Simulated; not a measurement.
# EuFe2As2: the cost of one run

Computed with an electronic-structure code (DFT PBE, scalar-relativistic, plane waves, PAW, unless a step's input says otherwise).

## Step 1: The starting structure

Symmetry: I4/mmm, No. 139, tetragonal system. The conventional cell has a = 3.969 Å, b = 3.969 Å, c = 10.810 Å, α = 90.00°, β = 90.00°, γ = 90.00°. Eu (site symmetry 4/mmm) is surrounded by 8 As at 3.19 Å and 8 Fe at 3.35 Å. Around Fe (site symmetry -4m2) lie 4 As at 2.31 Å. 

Structure file:

```cif
data_structure
_symmetry_space_group_name_H-M 'P 1'
_symmetry_Int_Tables_number 1
_cell_length_a 6.0902
_cell_length_b 6.0902
_cell_length_c 6.0902
_cell_angle_alpha 141.967
_cell_angle_beta 141.967
_cell_angle_gamma 54.878
_cell_volume 85.14
loop_
_atom_site_label
_atom_site_type_symbol
_atom_site_fract_x
_atom_site_fract_y
_atom_site_fract_z
_atom_site_occupancy
Eu1 Eu 0.00000 0.00000 0.00000 1
Fe1 Fe 0.25000 0.75000 0.50000 1
Fe2 Fe 0.75000 0.25000 0.50000 1
As1 As 0.35922 0.35922 0.00000 1
As2 As 0.64078 0.64078 0.00000 1
```

An earlier run at PBE left this cell at 17.028 Å³/atom and 0.00 GPa (14×14×14 mesh).

## Step 2: Ferromagnetic, larger cell

input.yaml reads:

```yaml
crystal:
  lattice:
    - [3.9688432952, 0.0, 0.0]
    - [0.0, 3.9688432952, 0.0]
    - [0.0, 0.0, 10.8100483588]
  atoms:
    - { symbol: Eu, position: [0.0, 0.0, 0.0], spin: 7.0 }
    - { symbol: Fe, position: [0.5, 0.0, 0.25], spin: 2.5 }
    - { symbol: Fe, position: [0.0, 0.5, 0.25], spin: 2.5 }
    - { symbol: As, position: [0.0, 0.0, 0.3592221232] }
    - { symbol: As, position: [0.0, 0.0, 0.6407778768] }
    - { symbol: Eu, position: [0.5, 0.5, 0.5], spin: 7.0 }
    - { symbol: Fe, position: [1.0, 0.5, 0.75], spin: 2.5 }
    - { symbol: Fe, position: [0.5, 1.0, 0.75], spin: 2.5 }
    - { symbol: As, position: [0.5, 0.5, 0.8592221232] }
    - { symbol: As, position: [0.5, 0.5, 1.1407778768] }
basis:
  ecutwfc: 420
  ecutrho_ratio: 4
kpoints:
  mp_grid: { grid: [8, 8, 4] }
hamiltonian:
  xc: pbe
scf:
  occupations: { method: gaussian, width: 0.05 }
  lower_state_search: "off"
output:
  forces: true
  stress: true
  eigenvalues: true
  populations: true
magnetization:
  spin_polarized: true
```

Launch:

```sh
$ dft run input.yaml --threads 4 --pin off --max-ram 10240MiB --backend cpu --events-out ev --progress --plain --runs-dir out
```

Q: Estimate wall time and peak memory on 4 threads of Arm Neoverse V1, shared host.

About 1.8 min, with a peak of 1.5 GiB.
